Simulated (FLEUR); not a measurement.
# ErBi under changes of volume

One of the cells (29.590 Å³/atom); the others are scaled copies at fixed shape and fractional positions:

```
Bi Er
1.0
     0.00000    3.09300    3.09300
     3.09300    0.00000    3.09300
     3.09300    3.09300    0.00000
Bi Er
1 1
Cartesian
  0.0000 0.0000 0.0000
  3.0930 3.0930 3.0930
```

* Program: FLEUR MaX-R8.1 (later development tree)
* Functional: SCAN
* Potentials or basis: all-electron
* Basis: FLAPW
* Kmax: 4.1 1/bohr
* k mesh: 8 × 8 × 8
* Occupations: fermi-dirac, width 0.05 eV
* Spin: collinear spin, ferromagnetic start
* Starting moments: [0.0, 3.001] μB

```csv
volume (Å³/atom),energy over the lowest point (meV/atom),moment (μB per cell)
27.814,?,?
28.406,28.35,2.83
29.590,791.55,2.69
30.773,0.00,2.80
31.365,3.46,2.79
```

**Question.** What does the run at 27.814 Å³/atom give?

**Answer.** Energy over the lowest point 47.52 meV/atom; moment 2.84 μB per cell.

The energies don't lie on one smooth curve, so no fit is given. 

Energies are extrapolated to zero smearing.

Caveats: the magnetic or orbital state may not be the lowest; the meta-GGA is that of a development version, with a GGA for the radial functions and cores and without core tails; without U or exact exchange the f levels are misplaced, which can shift volumes.

Run times: 5 timed runs behind this (SCAN equation of state; inputs of 2 atoms) needed 2.8 to 4.8 min of wall time each (median 3.9 min), on one thread of Intel Xeon 6975P-C (Granite Rapids). Launch command: `inpgen -f crystal.txt -profile fastHighL; fleur_MPI`. The hosts were shared with other jobs, which can slow a run.
